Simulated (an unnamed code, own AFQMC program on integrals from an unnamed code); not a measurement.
# GeNH3 (singlet): AFQMC on the coupled-cluster ladder, cc-pVDZ, part 2 of 3

unnamed code, Gaussian basis, and an in-house AFQMC program on its integrals; all values are calculated; cc-pVDZ, frozen cores. The steps go on from the part before.

### Step 13. B3LYP (unrestricted)

The input, in.yaml:

```yaml
crystal:
  periodic: [false, false, false]
  atoms:
    - {symbol: Ge, position_ang: [-0.279676, -0.002127, 0.000875]}
    - {symbol: N, position_ang: [1.614684, 0.012278, -0.005052]}
    - {symbol: H, position_ang: [-0.771963, 1.453501, 0.003931]}
    - {symbol: H, position_ang: [-0.751362, -0.736741, 1.265415]}
    - {symbol: H, position_ang: [-0.759290, -0.734117, -1.262204]}
basis:
  gaussian: {orbitals: def2-TZVP}
magnetization: {spin_polarized: true, initial_magnetization: 0}
hamiltonian: {xc: {name: B3LYP}}
```

The run is started by

```bash
dft run in.yaml --threads 1 --pin off --events-out ev --progress --plain --max-ram 5632MiB --backend cpu
```

What it wrote, cut to the lines that bear on the results:

```text
Functional definition: B3LYP
  name "B3LYP"
  cite "Stephens, Devlin, Chabalowski & Frisch, J. Phys. Chem. 98, 11623 (1994) doi:10.1021/j100096a001"
  cite "Becke, Phys. Rev. A 38, 3098 (1988) doi:10.1103/PhysRevA.38.3098"
  cite "Lee, Yang & Parr, Phys. Rev. B 37, 785 (1988) doi:10.1103/PhysRevB.37.785"
  cite "Vosko, Wilk & Nusair, Can. J. Phys. 58, 1200 (1980) doi:10.1139/p80-159"
[...]
676 factors; their error is unknown
[...]
mean field -58054.97770219 eV, -2133.4810794782 hartree, gradient 9.5e-6 eV, S^2 1.004353; 6 other end points of the search recorded, 0 dependent functions left out
reference -58054.97791279 eV, -2133.4810872177 hartree; 21, 21 occupied and 76, 76 virtual orbitals, 676 factors
Total energy: -58054.97791279 eV, -2133.4810872177 hartree
```

It took 21 s on 1 thread of AMD EPYC 7R13 (Zen 3), shared host; peak memory 1.5 GiB.

From the report: ⟨S²⟩ of the determinant 1.004 (pure singlet: 0.00). The determinant is far from a pure spin state, so its energy mixes those of several spin states (harmless only where they are near-degenerate, as at dissociation).

### Step 14. wB97M-V (unrestricted)

in.yaml, as its differences from that of step 13:

```diff
@@ -9,4 +9,5 @@
 basis:
-  gaussian: {orbitals: def2-TZVP}
+  gaussian: {orbitals: cc-pVDZ}
 magnetization: {spin_polarized: true, initial_magnetization: 0}
-hamiltonian: {xc: {name: B3LYP}}
+hamiltonian: {xc: {name: wB97M-V}}
+output: {orbitals: {seedname: orbitals}}
```

The command is unchanged.

What it wrote, cut to the lines that bear on the results:

```text
Functional definition: wB97M-V
  name "wB97M-V"
  cite "Mardirossian & Head-Gordon, J. Chem. Phys. 144, 214110 (2016) doi:10.1063/1.4952647"
  cite "Becke, J. Chem. Phys. 107, 8554 (1997) doi:10.1063/1.475007"
  cite "Vydrov & Van Voorhis, J. Chem. Phys. 133, 244103 (2010) doi:10.1063/1.3521275"
  # Of w^i u^j: cxij and so on, Table III.
[...]
  gx(w, u) = 1 - cx + cx01*u + cx10*w
[...]
591 factors; integrals over basis functions are off by at most 8.8e-4 eV
172 factors; integrals over basis functions are off by at most 4.1e-6 eV
[...]
mean field -58047.87810818 eV, -2133.2201742105 hartree, gradient 2.7e-6 eV, S^2 1.002379; 8 other end points of the search recorded, 0 dependent functions left out
reference -58047.87814187 eV, -2133.2201754486 hartree; 21, 21 occupied and 35, 35 virtual orbitals, 591 factors
Total energy: -58047.87814187 eV, -2133.2201754486 hartree
```

It took 1.8 min on 1 thread of AMD EPYC 7R13 (Zen 3), shared host; peak memory 1.5 GiB.

From the report: ⟨S²⟩ of the determinant 1.002 (pure singlet: 0.00). The determinant is far from a pure spin state, so its energy mixes those of several spin states (harmless only where they are near-degenerate, as at dissociation).

### Step 15. B2PLYP (unrestricted)

in.yaml, as its differences from that of step 14:

```diff
@@ -11,3 +11,3 @@
 magnetization: {spin_polarized: true, initial_magnetization: 0}
-hamiltonian: {xc: {name: wB97M-V}}
-output: {orbitals: {seedname: orbitals}}
+hamiltonian: {xc: {name: B2PLYP}}
+correlation: {electrons: outside_noble_gas}
```

Launched as before.

What it wrote, cut to the lines that bear on the results:

```text
Functional definition: B2PLYP
  name "B2PLYP"
  cite "Grimme, J. Chem. Phys. 124, 034108 (2006) doi:10.1063/1.2148954"
  cite "Becke, Phys. Rev. A 38, 3098 (1988) doi:10.1103/PhysRevA.38.3098"
  cite "Lee, Yang & Parr, Phys. Rev. B 37, 785 (1988) doi:10.1103/PhysRevB.37.785"
[...]
591 factors; integrals over basis functions are off by at most 8.8e-4 eV
[...]
mean field -58037.23983682 eV, -2132.8292249492 hartree, gradient 8.3e-10 eV, S^2 1.005222; 6 other end points of the search recorded, 0 dependent functions left out
15 core orbitals not correlated: weight in the atoms' cores, before any rotation towards them, 0.997 or more for the frozen orbitals, at most 0.002 for the correlated occupied ones
reference -58037.23996878 eV, -2132.8292297984 hartree; 6, 6 occupied and 35, 35 virtual orbitals, 591 factors
second order -6.68849000 eV of doubles, -0.00000000 eV of singles
Total energy: -58039.04586108 eV, -2132.8955951163 hartree
```

Wall time 40 s (1 thread of AMD EPYC 7R13 (Zen 3), shared host); peak memory 1.5 GiB.

From the report: ⟨S²⟩ of the determinant 1.005 (pure singlet: 0.00). The determinant is far from a pure spin state, so its energy mixes those of several spin states (harmless only where they are near-degenerate, as at dissociation).

### Step 16. wB97M-V (unrestricted)

in.yaml, as its differences from that of step 15:

```diff
@@ -9,5 +9,5 @@
 basis:
-  gaussian: {orbitals: cc-pVDZ}
+  gaussian: {orbitals: def2-TZVP}
 magnetization: {spin_polarized: true, initial_magnetization: 0}
-hamiltonian: {xc: {name: B2PLYP}}
-correlation: {electrons: outside_noble_gas}
+hamiltonian: {xc: {name: wB97M-V}}
+output: {orbitals: {seedname: orbitals}}
```

Same command.

What it wrote, cut to the lines that bear on the results:

```text
Functional definition: wB97M-V
  name "wB97M-V"
  cite "Mardirossian & Head-Gordon, J. Chem. Phys. 144, 214110 (2016) doi:10.1063/1.4952647"
  cite "Becke, J. Chem. Phys. 107, 8554 (1997) doi:10.1063/1.475007"
  cite "Vydrov & Van Voorhis, J. Chem. Phys. 133, 244103 (2010) doi:10.1063/1.3521275"
  # Of w^i u^j: cxij and so on, Table III.
[...]
  gx(w, u) = 1 - cx + cx01*u + cx10*w
[...]
      + integral(e_c_pw_mod_opposite_spin*gos(b97_w_opposite, b97_u_opposite)) + vv10(b, c)
673 factors; their error is unknown
157 factors; integrals over basis functions are off by at most 2.8e-5 eV
[...]
mean field -58049.37453324 eV, -2133.2751668173 hartree, gradient 2.1e-7 eV, S^2 1.003094; 7 other end points of the search recorded, 0 dependent functions left out
reference -58049.37457019 eV, -2133.2751681752 hartree; 21, 21 occupied and 76, 76 virtual orbitals, 673 factors
Total energy: -58049.37457019 eV, -2133.2751681752 hartree
```

It took 3.1 min on 1 thread of AMD EPYC 7R13 (Zen 3), shared host; peak memory 1.5 GiB.

From the report: ⟨S²⟩ of the determinant 1.003 (pure singlet: 0.00). The determinant is far from a pure spin state, so its energy mixes those of several spin states (harmless only where they are near-degenerate, as at dissociation).

### Step 17. B2PLYP (unrestricted)

in.yaml, as its differences from that of step 16:

```diff
@@ -11,3 +11,3 @@
 magnetization: {spin_polarized: true, initial_magnetization: 0}
-hamiltonian: {xc: {name: wB97M-V}}
-output: {orbitals: {seedname: orbitals}}
+hamiltonian: {xc: {name: B2PLYP}}
+correlation: {electrons: outside_noble_gas}
```

Launched as before.

What it wrote, cut to the lines that bear on the results:

```text
Functional definition: B2PLYP
  name "B2PLYP"
  cite "Grimme, J. Chem. Phys. 124, 034108 (2006) doi:10.1063/1.2148954"
  cite "Becke, Phys. Rev. A 38, 3098 (1988) doi:10.1103/PhysRevA.38.3098"
  cite "Lee, Yang & Parr, Phys. Rev. B 37, 785 (1988) doi:10.1103/PhysRevB.37.785"
[...]
669 factors; integrals over basis functions are off by at most 1.4e-3 eV
[...]
mean field -58038.71105802 eV, -2132.8832913311 hartree, gradient 1.3e-10 eV, S^2 1.007081; 6 other end points of the search recorded, 0 dependent functions left out
15 core orbitals not correlated: weight in the atoms' cores, before any rotation towards them, 0.997 or more for the frozen orbitals, at most 0.002 for the correlated occupied ones
reference -58038.71119288 eV, -2132.8832962868 hartree; 6, 6 occupied and 76, 76 virtual orbitals, 669 factors
second order -8.18998876 eV of doubles, -0.00000000 eV of singles
Total energy: -58040.92248984 eV, -2132.9645599514 hartree
```

It took 61 s on 1 thread of AMD EPYC 7R13 (Zen 3), shared host; peak memory 1.5 GiB.

From the report: ⟨S²⟩ of the determinant 1.007 (pure singlet: 0.00). The determinant is far from a pure spin state, so its energy mixes those of several spin states (harmless only where they are near-degenerate, as at dissociation).

### Step 18. Phaseless AFQMC, CISD trial on RHF

It reads the integrals that the CCSD(T) run on this determinant wrote.

The run is started by

```bash
afqmc ham --method phaseless --trial cisd --walkers 4000 --populations 20 --least-time 60 --time-step 0.005 --steps-per-block 50 --equilibration-blocks 28 --max-blocks 4000 --target-error 0.00021 --factor-cut 1e-05 --seed 7276 --release-times 0.24,0.51,0.99,1.62,2.4 --release-step 0.03 --release-every 3 --taylor-order 6
```

What it wrote:

```text
orbitals 41  electrons 6 6  factors 330 of 591
reference energy -2131.35662994 Eh
CCSD correlation -0.26399421 Eh in 18 cycles, weight of the determinant in the CISD state 0.8257
energy of the start -2131.620619 Eh
 block  time / (1/Eh)  mean weight  energy / Eh
     1     0.250  1.0000  -2131.616188
     2     0.500  1.0000  -2131.617886
     3     0.750  0.9997  -2131.620211
     4     1.000  1.0000  -2131.622026
     5     1.250  0.9999  -2131.623181
     6     1.500  1.0001  -2131.624605
     7     1.750  0.9999  -2131.625405
     8     2.000  0.9999  -2131.625827
     9     2.250  0.9999  -2131.626193
    10     2.500  1.0002  -2131.626499
    13     3.250  0.9999  -2131.626818
    16     4.000  1.0000  -2131.628065
    19     4.750  1.0001  -2131.627887
    22     5.500  1.0001  -2131.628890
    25     6.250  0.9998  -2131.630328
    28     7.000  0.9999  -2131.629850
    31     7.750  1.0001  -2131.631713
    34     8.500  1.0003  -2131.629963
    37     9.250  1.0002  -2131.630031
    40    10.000  0.9997  -2131.629752
    43    10.750  1.0001  -2131.632388
    46    11.500  1.0003  -2131.632544
    49    12.250  1.0001  -2131.633085
    52    13.000  1.0002  -2131.633297
    55    13.750  1.0001  -2131.634123
    58    14.500  0.9999  -2131.633932
    61    15.250  1.0001  -2131.634347
    64    16.000  1.0002  -2131.633439
    67    16.750  1.0004  -2131.635414
    70    17.500  1.0001  -2131.635974
    73    18.250  1.0000  -2131.635104
    76    19.000  0.9999  -2131.633859
    79    19.750  0.9998  -2131.634618
    82    20.500  0.9997  -2131.635042
    85    21.250  1.0007  -2131.635629
    88    22.000  0.9997  -2131.635423
    91    22.750  0.9999  -2131.636325
    94    23.500  1.0000  -2131.636341
    97    24.250  0.9999  -2131.635318
   100    25.000  1.0000  -2131.636058
   103    25.750  1.0001  -2131.635353
   106    26.500  1.0004  -2131.635488
   109    27.250  0.9997  -2131.636515
   112    28.000  1.0001  -2131.634926
   115    28.750  0.9996  -2131.636233
   118    29.500  0.9996  -2131.636362
   121    30.250  1.0002  -2131.636162
   124    31.000  1.0001  -2131.636854
   127    31.750  0.9999  -2131.633571
   130    32.500  1.0001  -2131.636488
   133    33.250  1.0001  -2131.634672
   136    34.000  1.0002  -2131.635788
   139    34.750  0.9995  -2131.634936
   142    35.500  1.0001  -2131.636336
error from the spread of 20 populations
released: time / (1/Eh)  energy / Eh  error  mean overlap
  0.24  -2131.634956  0.000257  0.9982
  0.51  -2131.635008  0.000247  0.9957
  0.99  -2131.635207  0.000258  0.9962
  1.62  -2131.635753  0.000325  0.9927
  2.40  -2131.635359  0.000877  0.9886
energy -2131.634669 +/- 0.000235 Eh
```

Hardware: 1 × NVIDIA H100 80GB HBM3 with 2 threads of AMD EPYC 7R13 (Zen 3), shared host.

Energy -58004.7343 ± 0.0064 eV. The run doesn't count as converged. Caveats: constraint bias not in the error; halves of the run differ.

### Step 19. Phaseless AFQMC, single-determinant trial on RHF

It reads the integrals that the CCSD(T) run on this determinant wrote.

The run is started by

```bash
afqmc ham --method phaseless --trial hf --walkers 4000 --populations 20 --least-time 40 --time-step 0.005 --steps-per-block 20 --equilibration-blocks 112 --max-blocks 4000 --target-error 0.0010500000000000002 --factor-cut 1e-05 --seed 6431 --taylor-order 6
```

What it wrote:

```text
orbitals 41  electrons 6 6  factors 330 of 591
reference energy -2131.35662994 Eh
CCSD correlation -0.26399421 Eh in 18 cycles, weight of the determinant in the CISD state 0.8257
energy of the start -2131.356630 Eh
 block  time / (1/Eh)  mean weight  energy / Eh
     1     0.100  1.0010  -2131.412853
     2     0.200  1.0019  -2131.455063
     3     0.300  1.0020  -2131.486961
     4     0.400  1.0016  -2131.510240
     5     0.500  1.0014  -2131.530520
     6     0.600  1.0015  -2131.547282
     7     0.700  1.0011  -2131.560514
     8     0.800  1.0009  -2131.570917
     9     0.900  1.0005  -2131.579513
    10     1.000  1.0005  -2131.585387
    15     1.500  1.0004  -2131.606368
    22     2.200  1.0003  -2131.615475
    29     2.900  1.0000  -2131.624592
    36     3.600  0.9994  -2131.622708
    43     4.300  0.9996  -2131.618739
    50     5.000  0.9997  -2131.625454
    57     5.700  1.0003  -2131.630672
    64     6.400  0.9998  -2131.627722
    71     7.100  1.0002  -2131.626402
    78     7.800  1.0002  -2131.629295
    85     8.500  0.9999  -2131.635000
    92     9.200  0.9999  -2131.636173
    99     9.900  0.9998  -2131.634799
   106    10.600  0.9999  -2131.638323
   113    11.300  1.0005  -2131.644342
   120    12.000  1.0005  -2131.640173
   127    12.700  1.0004  -2131.640155
   134    13.400  1.0002  -2131.638703
   141    14.100  1.0002  -2131.630076
   148    14.800  1.0001  -2131.635455
   155    15.500  1.0000  -2131.638359
   162    16.200  1.0001  -2131.639160
   169    16.900  1.0001  -2131.651197
   176    17.600  1.0000  -2131.630729
   183    18.300  1.0000  -2131.640017
   190    19.000  1.0002  -2131.641762
   197    19.700  0.9996  -2131.641987
   204    20.400  1.0002  -2131.642100
   211    21.100  0.9996  -2131.637261
   218    21.800  0.9995  -2131.646955
   225    22.500  1.0001  -2131.641754
   232    23.200  0.9999  -2131.638616
   239    23.900  1.0002  -2131.646868
   246    24.600  0.9997  -2131.641713
   253    25.300  1.0001  -2131.641626
   260    26.000  1.0002  -2131.645864
   267    26.700  0.9998  -2131.647169
   274    27.400  1.0000  -2131.646707
   281    28.100  1.0002  -2131.647038
   288    28.800  0.9998  -2131.638306
error from the spread of 20 populations
energy -2131.640970 +/- 0.001329 Eh
```

Hardware: 1 × NVIDIA H100 80GB HBM3 with 2 threads of AMD EPYC 7R13 (Zen 3), shared host.

Energy -58004.9058 ± 0.0362 eV. Caveats: constraint bias not in the error.

### Step 20. Free-projection AFQMC, CISD trial on RHF

It reads the integrals that the CCSD(T) run on this determinant wrote.

The run is started by

```bash
afqmc ham --method free --trial cisd --walkers 4000 --time-step 0.03 --max-blocks 4000 --target-error 0.00042 --factor-cut 1e-05 --seed 1686 --times 0,0.21,0.42,0.81,1.2,1.8,2.4,3 --taylor-order 8
```

What it wrote:

```text
orbitals 41  electrons 6 6  factors 330 of 591
reference energy -2131.35662994 Eh
CCSD correlation -0.26399421 Eh in 18 cycles, weight of the determinant in the CISD state 0.8257
repeat  energy at the last time / Eh  error
    10  -2131.632262  0.000303
    20  -2131.632093  0.000210
    30  -2131.632142  0.000228
time / (1/Eh)  energy / Eh  error  mean overlap
  0.00  -2131.620624  0.000069  1.2116
  0.21  -2131.625401  0.000057  1.2090
  0.42  -2131.627823  0.000078  1.2073
  0.81  -2131.629882  0.000092  1.2066
  1.20  -2131.630628  0.000101  1.2089
  1.80  -2131.631406  0.000137  1.2150
  2.40  -2131.631881  0.000146  1.2158
  3.00  -2131.632187  0.000226  1.2168
energy -2131.632187 +/- 0.000226 Eh
```

Energy -58004.6668 ± 0.0061 eV. The run doesn't count as converged. Caveats: remainder of the start not in the error; start not forgotten.

[end of part 2 of 3]
